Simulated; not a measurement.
**Fe3Ge (P6_3/mmc): energies of magnetic orders**

Which of a few magnetic orders of Fe3Ge (P6_3/mmc) is lowest at one geometry?

Method: DFT LDA, scalar-relativistic, plane waves, PAW.

**Experimental background.**

Hexagonal Fe₃Ge (Mn₃Sn type, P6₃/mmc) is a metal built of Fe kagome layers stacked along c, with Ge at the centres of the hexagons, and its bands near the Fermi level are mainly Fe 3d. It is distinct from the cubic, Cu₃Au-type form of the same composition.

The band energies come from angle-resolved photoemission on polished, sputtered and annealed (001) surfaces of vapour-grown single crystals, with an energy resolution better than 5 meV [1, 2]. The two sources are versions of one study, so their identical values count once. All energies are relative to the Fermi level.

In the kz ≈ 0 plane at 16 K, where the moments lie in the plane, a Dirac point sits at about −0.13 eV at K and a van Hove singularity at about −0.11 eV at M [1, 2]. A second band at M has its bottom at about −0.20 eV, and both band bottoms at M are less sensitive to temperature than the Dirac point [1, 2]. A broad, almost dispersionless feature near −0.5 eV is assigned to the kagome flat band because its energy matches that of the flat band in the band calculation [1, 2].

Near kz ≈ π, linear bands cross at about −0.10 eV at H, and their lower branch runs down to a van Hove singularity at about −0.35 eV at L [1, 2]. Another, hole-like band has its top at about −0.06 eV at L [1, 2]. Broadening in kz is stronger in this plane, and the small splittings expected there on spin reorientation may be beyond the reach of the measurement [1].

At 210 K the single peak of the Dirac point at K becomes two, which is read as a gap of about 50 meV [1]. This gap depends on spin-orbit coupling and on the direction of the moments, so a calculation with in-plane moments is not its counterpart. For the band energies, correlation among the Fe 3d electrons generally draws measured bands towards the Fermi level compared with a plain band calculation.

Earlier work, as quoted in the study, found ferromagnetic order with moments along c setting in below about 650 K, and a moment of about 2.0 μB per Fe [1, 2].

Sources

[1] "Orbital-selective effect of spin reorientation on the Dirac fermions in a non-charge-ordered kagome ferromagnet Fe$_3$Ge" (2023, arXiv:2309.06399)
[2] "Orbital-selective effect of spin reorientation on the Dirac fermions in a non-charge-ordered kagome ferromagnet Fe3Ge" (2024, doi:10.1038/s41467-024-53343-w)

This is context; the session makes no direct comparison.

## 1. The system as given

Symmetry: P6_3/mmc, No. 194, hexagonal system. Conventional cell: a = 4.956 Å, b = 4.956 Å, c = 4.083 Å, α = 90.00°, β = 90.00°, γ = 120.00°. Fe (site symmetry mm2) is surrounded by 8 Fe at 2.44 to 2.52 Å and 4 Ge at 2.48 to 2.51 Å. Ge (site symmetry -6m2) has 12 Fe at 2.48 to 2.51 Å as nearest neighbours.

As a file:

```cif
data_structure
_symmetry_space_group_name_H-M 'P 1'
_symmetry_Int_Tables_number 1
_cell_length_a 4.9560
_cell_length_b 4.9560
_cell_length_c 4.0826
_cell_angle_alpha 90.000
_cell_angle_beta 90.000
_cell_angle_gamma 120.000
_cell_volume 86.84
loop_
_atom_site_label
_atom_site_type_symbol
_atom_site_fract_x
_atom_site_fract_y
_atom_site_fract_z
_atom_site_occupancy
Fe1 Fe 0.83595 0.67190 0.25000 1
Fe2 Fe 0.16405 0.83595 0.75000 1
Fe3 Fe 0.32810 0.16405 0.25000 1
Fe4 Fe 0.16405 0.32810 0.75000 1
Fe5 Fe 0.83595 0.16405 0.25000 1
Fe6 Fe 0.67190 0.83595 0.75000 1
Ge1 Ge 0.33333 0.66667 0.25000 1
Ge2 Ge 0.66667 0.33333 0.75000 1
```

This cell comes from an earlier session at LDA: 10.855 Å³/atom at 0.01 GPa, on a 8×8×8 mesh.

## 2. Antiferromagnetic, in the cell as typed

The input, input.yaml:

```yaml
crystal:
  lattice:
    - [4.9559876868, 0.0, 0.0]
    - [-2.4779938434, 4.2920112376, 0.0]
    - [0.0, 0.0, 4.0825566608]
  atoms:
    - { symbol: Fe, position: [0.835950899, 0.6719017981, 0.25], spin: 2.5 }
    - { symbol: Fe, position: [0.164049101, 0.835950899, 0.75], spin: -2.5 }
    - { symbol: Fe, position: [0.3280982019, 0.164049101, 0.25], spin: 2.5 }
    - { symbol: Fe, position: [0.164049101, 0.3280982019, 0.75], spin: -2.5 }
    - { symbol: Fe, position: [0.835950899, 0.164049101, 0.25], spin: 2.5 }
    - { symbol: Fe, position: [0.6719017981, 0.835950899, 0.75], spin: -2.5 }
    - { symbol: Ge, position: [0.3333333333, 0.6666666667, 0.25] }
    - { symbol: Ge, position: [0.6666666667, 0.3333333333, 0.75] }
basis:
  ecutwfc: 420
  ecutrho_ratio: 4
kpoints:
  mp_grid: { grid: [8, 8, 8] }
hamiltonian:
  xc: lda
scf:
  occupations: { method: gaussian, width: 0.05 }
  lower_state_search: "off"
output:
  forces: true
  stress: true
  eigenvalues: true
  populations: true
magnetization:
  spin_polarized: true
```

Started as:

```
$ dft run input.yaml --threads 2 --pin off --max-ram 5120MiB --backend cpu --events-out ev --progress --plain --runs-dir out
```

What it wrote:

```text
Warning: RAYON_NUM_THREADS=2 ignored (pool sized by the plan → 2); use --threads N
Engine: dft, x86_64-unknown-linux-gnu
Pseudopotentials: kind: paw
Pseudopotential: Fe, paw, valence charge 16, recommended cutoff 420 eV (normal), Fe.paw
Pseudopotential: Ge, paw, valence charge 14, recommended cutoff 420 eV (normal), Ge.paw
Functional definition: SPW92
  exchange = slater_x
  correlation = pw_c
Crystal: 8 atoms, lattice volume = 86.841 Å³
Basis set: ecut = 420 eV, 1675 PW (Γ)
Bands: 84, of which v1, the nominal top of the filled ones, is band 62 counted from 1 (61 counted from 0)
Symmetry: 12 space group operations
Space group: P-6m2 (ITA 187), of the structure as read, at distance tolerance 4.4e-5 Å
Magnetic group: BNS 194.267 (UNI 1497), of the structure as read, at distance tolerance 4.4e-5 Å
k-points: 50 of 512 (time reversal used)
Non-local potential: Fe, projectors of the file, l = 0: 3, l = 1: 2, l = 2: 3, l = 3: 1
Non-local potential: Ge, projectors of the file, l = 0: 2, l = 1: 2, l = 2: 3, l = 3: 1
PAW form: soft (Blöchl's): semilocal exchange-correlation on the pseudo side does not see the compensation charge
PAW frozen core: Fe, regenerated for the run's functional, and the local potential with it (the file was generated under x = pbe(κ = 0.804, μ = 0.2195149727645171), c = pbe(β = 0.06672455060314922))
PAW frozen core: Ge, regenerated for the run's functional, and the local potential with it (the file was generated under x = pbe(κ = 0.804, μ = 0.2195149727645171), c = pbe(β = 0.06672455060314922))
PAW one-centre angular grid: Fe, 590 points (default); XC on 64 Gauss nodes
PAW one-centre angular grid: Ge, 590 points (default); XC on 64 Gauss nodes
Initial density: superposition of atomic densities (chi_scale 0.1, normalization cell)
Starting moments: Σ|m| = 15 μB on 6 of 8 sites
Starting magnetic order: antiferromagnet; an inversion exchanges its spin sublattices: spin-degenerate at every k-point
Initial wavefunctions: pseudopotential atomic-orbital guess
Functional: x = slater, c = lda
iter 1 solved again at ethr=2.38e-3 eV; its pass at ethr=3.10e-3 eV (dr2=2.95e0 eV) is discarded
SCF iter   1: F=—  HF=-34952.263883 eV  |F-HF|=—  |Δ(HF+E_count)|=         —  Δρ=5.79e-2 (↑5.79e-2 ↓5.79e-2)  dr2=2.95e0  dr2_m=2.02e0  M=-0.000 μB ∫|m|=11.237 μB  β_m=0.30  ethr=2.38e-3  ⟨swp⟩=1.8  Hψ=36448  notcnv=0
preconditioner: auto → Kerker (q_TF=auto, 2.895 Å⁻¹)  [metal: Δε(μ)=0.012 eV  Ē_g=13.716 eV  σ=0.050 eV  W_gap=0.14  n_scr=26 (ndim 8)  ℏωp=34.7 eV  f_vac=0.000  D(μ)=5.39/eV (n_scr^D=58)]
spin=Collinear: Kerker preconditioning applied to the charge; magnetization (m = ρ↑ − ρ↓) channel mixes plain (no charge-response kernel on spin).
SCF iter   2: F=—  HF=-34952.018399 eV  |F-HF|=—  |Δ(HF+E_count)|=   2.45e-1  Δρ=4.49e-2 (↑4.49e-2 ↓4.49e-2)  dr2=1.76e0  dr2_m=1.29e0  M=-0.000 μB ∫|m|=10.980 μB  β_m=0.30  ethr=2.38e-3  ⟨swp⟩=2.0  Hψ=10572  notcnv=0
SCF iter   3: F=—  HF=-34951.533386 eV  |F-HF|=—  |Δ(HF+E_count)|=   4.85e-1  Δρ=3.08e-2 (↑3.08e-2 ↓3.08e-2)  dr2=1.46e-1  dr2_m=7.35e-1  M=0.000 μB ∫|m|=10.820 μB  β_m=0.30  ethr=1.42e-3  ⟨swp⟩=2.9  Hψ=13976  notcnv=0
SCF iter   4: F=—  HF=-34951.593354 eV  |F-HF|=—  |Δ(HF+E_count)|=   6.00e-2  Δρ=2.55e-2 (↑2.55e-2 ↓2.55e-2)  dr2=1.65e-2  dr2_m=5.08e-1  M=-0.000 μB ∫|m|=10.617 μB  β_m=0.30  ethr=1.18e-4  ⟨swp⟩=2.0  Hψ=14412  notcnv=0  defer=1238
SCF iter   5: F=—  HF=-34951.648133 eV  |F-HF|=—  |Δ(HF+E_count)|=   5.48e-2  Δρ=2.17e-2 (↑2.17e-2 ↓2.17e-2)  dr2=5.65e-3  dr2_m=3.71e-1  M=0.000 μB ∫|m|=10.417 μB  β_m=0.30  ethr=1.33e-5  ⟨swp⟩=2.0  Hψ=11924  notcnv=0  defer=1252
SCF iter   6: F=—  HF=-34951.681820 eV  |F-HF|=—  |Δ(HF+E_count)|=   3.37e-2  Δρ=1.87e-2 (↑1.84e-2 ↓1.87e-2)  dr2=1.22e-3  dr2_m=2.74e-1  M=-0.001 μB ∫|m|=10.241 μB  β_m=0.30  ethr=4.55e-6  ⟨swp⟩=2.0  Hψ=14228  notcnv=0  defer=1252
SCF iter   7: F=—  HF=-34951.710751 eV  |F-HF|=—  |Δ(HF+E_count)|=   2.89e-2  Δρ=1.74e-2 (↑1.74e-2 ↓1.68e-2)  dr2=1.50e-3  dr2_m=2.32e-1  M=0.001 μB ∫|m|=10.026 μB  β_m=0.30  ethr=9.82e-7  ⟨swp⟩=2.0  Hψ=13721  notcnv=0  defer=1252
SCF iter   8: F=—  HF=-34951.733047 eV  |F-HF|=—  |Δ(HF+E_count)|=   2.23e-2  Δρ=1.59e-2 (↑1.59e-2 ↓1.57e-2)  dr2=2.47e-3  dr2_m=1.96e-1  M=0.000 μB ∫|m|=9.831 μB  β_m=0.30  ethr=9.82e-7  ⟨swp⟩=2.0  Hψ=11960  notcnv=0  defer=1252
SCF iter   9: F=—  HF=-34951.751370 eV  |F-HF|=—  |Δ(HF+E_count)|=   1.83e-2  Δρ=1.47e-2 (↑1.47e-2 ↓1.47e-2)  dr2=4.86e-3  dr2_m=1.68e-1  M=-0.000 μB ∫|m|=9.647 μB  β_m=0.30  ethr=9.82e-7  ⟨swp⟩=2.0  Hψ=9697  notcnv=0  defer=1252
SCF iter  10: F=—  HF=-34951.763570 eV  |F-HF|=—  |Δ(HF+E_count)|=   1.22e-2  Δρ=1.27e-2 (↑1.25e-2 ↓1.27e-2)  dr2=6.77e-4  dr2_m=1.26e-1  M=-0.001 μB ∫|m|=9.519 μB  β_m=0.30  ethr=9.82e-7  ⟨swp⟩=2.0  Hψ=14224  notcnv=0  defer=1252
SCF iter  11: F=—  HF=-34951.774148 eV  |F-HF|=—  |Δ(HF+E_count)|=   1.06e-2  Δρ=1.15e-2 (↑1.14e-2 ↓1.15e-2)  dr2=6.23e-4  dr2_m=1.03e-1  M=-0.000 μB ∫|m|=9.383 μB  β_m=0.30  ethr=5.46e-7  ⟨swp⟩=2.0  Hψ=9802  notcnv=0  defer=1252
Mixer restart at iter 11: flushing history
spin-set hold released at iteration 11 (site moments contracting): the magnetisation degrees of freedom join the quasi-Newton model from the next iteration; the mixer history was flushed
SCF iter  12: F=—  HF=-34951.782755 eV  |F-HF|=—  |Δ(HF+E_count)|=   8.61e-3  Δρ=1.04e-2 (↑1.04e-2 ↓1.03e-2)  dr2=6.24e-4  dr2_m=8.48e-2  M=0.000 μB ∫|m|=9.260 μB  β_m=0.23  ethr=5.02e-7  ⟨swp⟩=2.0  Hψ=11161  notcnv=0  defer=1252
SCF iter  13: F=—  HF=-34951.805463 eV  |F-HF|=—  |Δ(HF+E_count)|=   2.27e-2  Δρ=8.74e-3 (↑4.99e-3 ↓8.74e-3)  dr2=1.44e-2  dr2_m=3.71e-2  M=-0.020 μB ∫|m|=8.846 μB  β_m=0.44  ethr=5.02e-7  ⟨swp⟩=2.3  Hψ=14374  notcnv=0  defer=1252
SCF iter  14: F=—  HF=-34951.821979 eV  |F-HF|=—  |Δ(HF+E_count)|=   1.65e-2  Δρ=2.68e-3 (↑2.68e-3 ↓1.70e-3)  dr2=1.22e-2  dr2_m=1.30e-3  M=0.028 μB ∫|m|=8.075 μB  β_m=0.53  ethr=5.02e-7  ⟨swp⟩=2.5  Hψ=16464  notcnv=0  defer=1221
SCF iter  15: F=—  HF=-34951.822250 eV  |F-HF|=—  |Δ(HF+E_count)|=   2.70e-4  Δρ=8.44e-4 (↑8.44e-4 ↓7.11e-4)  dr2=3.90e-4  dr2_m=3.49e-4  M=0.006 μB ∫|m|=8.028 μB  β_m=0.77  ethr=5.02e-7  ⟨swp⟩=2.0  Hψ=12196  notcnv=0  defer=1219
SCF iter  16: F=—  HF=-34951.822680 eV  |F-HF|=—  |Δ(HF+E_count)|=   4.30e-4  Δρ=6.04e-4 (↑6.04e-4 ↓5.81e-4)  dr2=7.29e-4  dr2_m=2.39e-5  M=0.004 μB ∫|m|=7.990 μB  β_m=0.59  ethr=3.15e-7  ⟨swp⟩=2.0  Hψ=12801  notcnv=0  defer=1219
SCF iter  17: F=—  HF=-34951.822539 eV  |F-HF|=—  |Δ(HF+E_count)|=   1.41e-4  Δρ=9.13e-5 (↑9.13e-5 ↓6.97e-5)  dr2=8.91e-6  dr2_m=1.91e-6  M=0.001 μB ∫|m|=7.979 μB  β_m=0.76  ethr=3.15e-7  ⟨swp⟩=2.0  Hψ=12182  notcnv=0  defer=1221
SCF iter  18: F=—  HF=-34951.822512 eV  |F-HF|=—  |Δ(HF+E_count)|=   2.72e-5  Δρ=3.39e-5 (↑3.39e-5 ↓2.81e-5)  dr2=1.34e-6  dr2_m=2.82e-7  M=0.001 μB ∫|m|=7.982 μB  β_m=0.76  ethr=7.19e-9  ⟨swp⟩=2.2  Hψ=10714  notcnv=0  defer=1221
SCF iter  19: F=—  HF=-34951.822512 eV  |F-HF|=—  |Δ(HF+E_count)|=   1.77e-7  Δρ=1.63e-5 (↑1.17e-5 ↓1.63e-5)  dr2=3.64e-7  dr2_m=7.70e-8  M=0.001 μB ∫|m|=7.982 μB  β_m=0.88  ethr=1.08e-9  ⟨swp⟩=2.0  Hψ=9415  notcnv=0  defer=1221
SCF iter  20: F=—  HF=-34951.822512 eV  |F-HF|=—  |Δ(HF+E_count)|=   1.22e-8  Δρ=1.24e-5 (↑9.03e-6 ↓1.24e-5)  dr2=2.24e-7  dr2_m=4.41e-8  M=0.001 μB ∫|m|=7.982 μB  β_m=0.94  ethr=2.93e-10  ⟨swp⟩=1.0  Hψ=7173  notcnv=0  defer=1221
SCF iter  21: F=—  HF=-34951.822512 eV  |F-HF|=—  |Δ(HF+E_count)|=   4.22e-9  Δρ=8.68e-6 (↑8.68e-6 ↓6.82e-6)  dr2=1.58e-7  dr2_m=1.60e-8  M=0.000 μB ∫|m|=7.982 μB  β_m=0.97  ethr=1.81e-10  ⟨swp⟩=2.0  Hψ=10560  notcnv=0  defer=1221
SCF iter  22: F=-34951.822512 eV  HF=-34951.822512 eV  |F-HF|=4.33e-8  |Δ(HF+E_count)|=  7.28e-11  Δρ=4.61e-6 (↑4.61e-6 ↓3.26e-6)  dr2=3.48e-8  dr2_m=4.30e-9  M=0.000 μB ∫|m|=7.982 μB  ethr=8.06e-11  ⟨swp⟩=7.0  Hψ=32871  notcnv=0
SCF 1 converged in 22 iterations: F = -34951.822512 eV  dr2 = 3.48e-8
SCF converged after 22 iterations
Magnetization: 0.0002 μB (62.0001 up, 61.9999 down)
Absolute magnetization: 7.9859 μB (∫|ρ↑−ρ↓|, with the PAW one-centre terms)
Spin contamination: 3.1292 ħ² per cell (⟨S²⟩ above its minimum at these occupations)
Per-site moments (μB) at R_I (Å): [(1.2755409097555592, 1.0061188389701265), (-1.2754714097791422, 1.0061188389701265), (1.275540909755559, 1.0061188389701265), (-1.2754714097791433, 1.0061188389701265), (1.2755409097555586, 1.0061188389701265), (-1.2754714097791433, 1.0061188389701265), (-0.009905627197208536, 1.0222144809462157), (0.009901757151110644, 1.0222144809462157)]
Free energy (F): -34951.822512 eV
Harris-Foulkes:  -34951.822512 eV  (|F-HF|=4.33e-8)
Internal energy: -34951.808523 eV  (E = F + TS)
E sigma→0 (E₀):  -34951.815517 eV
Entropy (-TS):   -0.013989 eV (-1.749 meV/atom)
Fermi energy:    19.911627 eV
--- Per-component energies (eV) ---
  E_band       = -1145.923387
  E_kinetic    = 2366.119936
  E_local      = -15498.331031  (includes V_loc(G=0)·N_el)
  E_nonlocal   = 2174.623004
  E_hartree    = 6648.707921
  E_xc         = -865.632792
  E_vxc        = -1056.279261  (∫ρ·V_xc dr)
  E_paw        = -11717.854773  (= ΣΔE_a)
  E_vpaw       = -2429.492117  (= ΣTr[D̂ρ^β])
  E_aug_tail   = 0.005950  (compensation charges beyond the density's cutoff)
  E_ewald      = -18065.672603
  E_core_change = 6.225866  (= ΣΔE_core)
  E_smearing   = -0.013989  (= −TS)
  E_closure    = -0.000000  (closes the sum)
  Σ components = -34951.822512   (vs F -34951.822512, Δ=0.00e0)
--- Forces (eV/Å), atoms counted from 1 ---
  atom   1  Fe    -0.00000000    -0.12014181     0.00000000
  atom   2  Fe     0.10405240    -0.06007468     0.00000000
  atom   3  Fe     0.10404586     0.06007091    -0.00000000
  atom   4  Fe     0.00000000     0.12014937    -0.00000000
  atom   5  Fe    -0.10404586     0.06007091    -0.00000000
  atom   6  Fe    -0.10405240    -0.06007468     0.00000000
  atom   7  Ge    -0.00000000     0.00000000     0.00000000
  atom   8  Ge     0.00000000    -0.00000000    -0.00000000
  max |Σ_I F_I| component: 5.78e-17 eV/Å
--- Stress (GPa, compression-positive) ---
       -5.657510      -0.000000       0.000000
       -0.000000      -5.657510      -0.000000
        0.000000      -0.000000       0.054965
  P = ⅓ Tr σ = -3.7534 GPa (-37.534 kbar)
--- Band table (eV; the first three rows and the last of 100) ---
  k-point 0 ↑: bands = ["-67.1257", "-67.0750", "-67.0750", "-65.7115", "-65.6599", "-65.6599", "-33.7798", "-33.6523", "-33.6523", "-33.6129", "-33.5507", "-33.5507", "-33.4698", "-33.4126", "-33.4126", "-32.3869", "-32.2886", "-32.2886", "-32.2217", "-32.1943", "-32.1943", "-32.0987", "-32.0063", "-32.0063", "-4.8672", "-4.8654", "-4.8654", "-4.8598", "-4.8598", "-4.8552", "-4.8552", "-4.8524", "-4.8350", "-4.8350", "7.1406", "10.4063", "14.6710", "15.0505", "15.0505", "15.2110", "15.3319", "15.3319", "15.8072", "16.2139", "16.2139", "16.5640", "16.5640", "16.8058", "17.3628", "17.5026", "17.8891", "18.1190", "18.1190", "18.1546", "18.1546", "18.7356", "18.7356", "19.1522", "19.1522", "19.7105", "19.9722", "19.9722", "20.2228", "20.3656", "20.3656", "20.8148", "20.8426", "21.1230", "21.1230", "21.3821", "22.0488", "22.0488", "23.3639", "24.4544", "26.8382", "27.1223", "27.1223", "28.3144", "28.3144", "28.9315", "30.0634", "30.0634", "31.0193", "31.6151"]
  k-point 1 ↑: bands = ["-67.1256", "-67.0750", "-67.0750", "-65.7117", "-65.6599", "-65.6599", "-33.7801", "-33.6535", "-33.6535", "-33.6102", "-33.5514", "-33.5514", "-33.4695", "-33.4126", "-33.4126", "-32.3864", "-32.2873", "-32.2873", "-32.2250", "-32.1937", "-32.1937", "-32.0991", "-32.0064", "-32.0064", "-4.8667", "-4.8667", "-4.8662", "-4.8618", "-4.8618", "-4.8521", "-4.8519", "-4.8519", "-4.8355", "-4.8355", "7.2707", "10.3259", "14.6160", "15.0960", "15.0960", "15.1424", "15.4129", "15.4129", "15.4743", "16.2694", "16.2694", "16.5470", "16.5470", "16.9453", "17.1371", "17.9377", "17.9627", "18.0844", "18.0844", "18.2126", "18.2126", "18.7014", "18.7014", "19.0645", "19.0645", "19.5760", "19.9819", "19.9819", "20.2209", "20.3283", "20.3283", "20.7202", "20.7372", "21.0377", "21.0377", "21.3824", "21.9573", "21.9573", "23.8167", "23.9159", "26.9502", "26.9502", "27.8056", "27.8056", "27.8614", "28.1463", "30.1377", "30.1377", "32.0780", "32.4349"]
  k-point 2 ↑: bands = ["-67.1253", "-67.0749", "-67.0749", "-65.7119", "-65.6600", "-65.6600", "-33.7807", "-33.6563", "-33.6563", "-33.6038", "-33.5530", "-33.5530", "-33.4687", "-33.4124", "-33.4124", "-32.3853", "-32.2838", "-32.2838", "-32.2332", "-32.1924", "-32.1924", "-32.1000", "-32.0065", "-32.0065", "-4.8694", "-4.8694", "-4.8637", "-4.8637", "-4.8637", "-4.8517", "-4.8473", "-4.8473", "-4.8369", "-4.8369", "7.6478", "10.0629", "14.2683", "14.6366", "15.2073", "15.2073", "15.6240", "15.6240", "15.6358", "16.4149", "16.4149", "16.5381", "16.5381", "16.8232", "17.2367", "17.9444", "17.9444", "18.1697", "18.3346", "18.3346", "18.6360", "18.6603", "18.6603", "18.8570", "18.8570", "19.1007", "19.9805", "19.9805", "20.1991", "20.2586", "20.2586", "20.4173", "20.5538", "20.8372", "20.8372", "21.3822", "21.6797", "21.6797", "23.1547", "24.7687", "26.5749", "26.5749", "27.0564", "27.0564", "27.5116", "29.8888", "30.6737", "30.6737", "33.7499", "33.9352"]
  k-point 49 ↓: bands = ["-67.1054", "-67.0942", "-67.0747", "-65.6920", "-65.6804", "-65.6601", "-33.6720", "-33.6251", "-33.6115", "-33.5776", "-33.5723", "-33.5547", "-33.5283", "-33.5114", "-33.4506", "-32.2756", "-32.2349", "-32.2256", "-32.2245", "-32.2103", "-32.1910", "-32.1541", "-32.1291", "-32.0424", "-4.8617", "-4.8578", "-4.8573", "-4.8559", "-4.8503", "-4.8498", "-4.8485", "-4.8462", "-4.8443", "-4.8417", "9.7593", "9.7848", "12.9323", "12.9744", "14.2522", "14.3854", "15.7671", "15.7788", "15.9588", "16.4072", "16.7993", "16.8278", "16.9173", "17.0636", "17.1620", "17.4565", "17.6222", "17.9798", "18.0831", "18.2613", "18.3588", "18.3674", "18.7051", "18.8464", "19.1634", "19.3995", "19.7014", "19.7373", "19.9881", "20.0629", "20.1644", "20.2674", "20.2898", "20.4320", "20.6324", "20.7944", "22.7989", "23.3479", "25.3699", "25.4991", "25.7807", "25.8524", "29.3018", "29.5428", "30.3096", "30.5301", "32.3287", "32.4939", "32.5047", "32.5931"]
--- Löwdin populations: 8 sites ---
  site symbol       q [e]    m [muB]
     0     Fe     15.6713     1.3091
     1     Fe     15.6712    -1.3090
     2     Fe     15.6713     1.3091
     3     Fe     15.6712    -1.3090
     4     Fe     15.6713     1.3091
     5     Fe     15.6712    -1.3090
     6     Ge     14.5071    -0.0299
     7     Ge     14.5071     0.0299
  spilling = 0.007728 (of n_electrons = 124.000000)
```

Wall time 74 s (2 threads of Intel Xeon Platinum 8259CL at 2.50GHz (Skylake/Cascade Lake), shared host); peak memory 0.79 GiB.

Result: volume 10.855 Å³/atom, pressure -3.75 GPa, a metal on this mesh, moments in the atoms' spheres Fe 1.28, -1.28 μB.

In this order, neighbours among magnetic atoms: 4 of 8 parallel, 0 of 6 parallel (shell by shell, nearest first).

[end of part 1 of 2]
